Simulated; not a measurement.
Runs of the program on MoPd. Symmetry: P-6m2, No. 187, hexagonal system. Conventional cell: a = 2.794 Å, b = 2.794 Å, c = 4.566 Å, α = 90.00°, β = 90.00°, γ = 120.00°. Around Pd (site symmetry -6m2) lie 6 Pd at 2.79 Å and 6 Mo at 2.80 Å. Around Mo (site symmetry -6m2) lie 6 Mo at 2.79 Å and 6 Pd at 2.80 Å. The cell comes from a database or a generator and needn't be the stable form of this composition.

```csv
task,level,potentials or basis,spin,k mesh,cutoff (eV),q mesh,points for each segment of the path,atoms under strain,gap on the mesh (eV),pressure (GPa),V0 of scaled cells (Å³/atom),B0 (GPa)
phonons,PBEsol,built-in PAW,off,10 × 10 × 6,420,2 × 2 × 2,8,-,none,-,-,-
equation of state,PBEsol,PseudoDojo standard,off,11 × 11 × 6,1116,-,-,-,-,-,14.75,254
equation of state,r2SCAN,built-in PAW,off,11 × 11 × 6,500,-,-,-,-,-,15.01,(a)
elastic constants,PBEsol,built-in PAW,off,10 × 10 × 6,420,-,-,clamped,none,-10.5,-,-
equation of state,PBEsol,built-in PAW,off,11 × 11 × 6,420,-,-,-,-,-,14.74,254
band structure,PBEsol,built-in PAW,"SOC, no magnetisation",11 × 11 × 6,420,-,14,-,none,-10.4,-,-
equation of state,PBEsol,JTH PAW,off,11 × 11 × 6,1800,-,-,-,-,-,14.74,(b)
```

Alike in all rows: cell as given; smearing fermi-dirac 0.05 eV.

**Question.** Fill in the values left out.

**Answer.** (a) 243; (b) 253.

Caveats: the cell was scaled at fixed shape and fractional positions, which overstates the stiffness of a crystal with free parameters, most of all of layers and chains (some runs); the PAW data sets come from PBE, with cores solved anew for the run's functional, which leaves a small shift of forces and pressure (some runs); some levels weren't fully converged (some runs); the PAW data sets were made with another functional, which shifts forces and pressure a little (some runs); the cell is more than 3 GPa from zero pressure, which shifts response properties (some runs); elastic constants of metals need much finer meshes, so these are rough (some runs).

A k mesh can miss the band edges, and rows without SOC leave out spin-orbit coupling on Mo, Pd.

A gap of «none» marks a metal or a gap under the smearing width.

Wall times: PBEsol band structure with spin-orbit coupling (2 atoms), 11 s; PBEsol elastic-constant run (2 atoms), 13 s; r2SCAN equation of state (2 atoms), 23 s; PBEsol phonon run, 47 s; PBEsol equation of state (3 runs, 2 atoms), 14 s to 2 min each. They ran on 2 threads of Intel Xeon Platinum 8375C (Ice Lake) or Intel Xeon Platinum 8488C (Sapphire Rapids). This isn't a like-for-like benchmark. The hosts were shared with other jobs. The program was a development build.
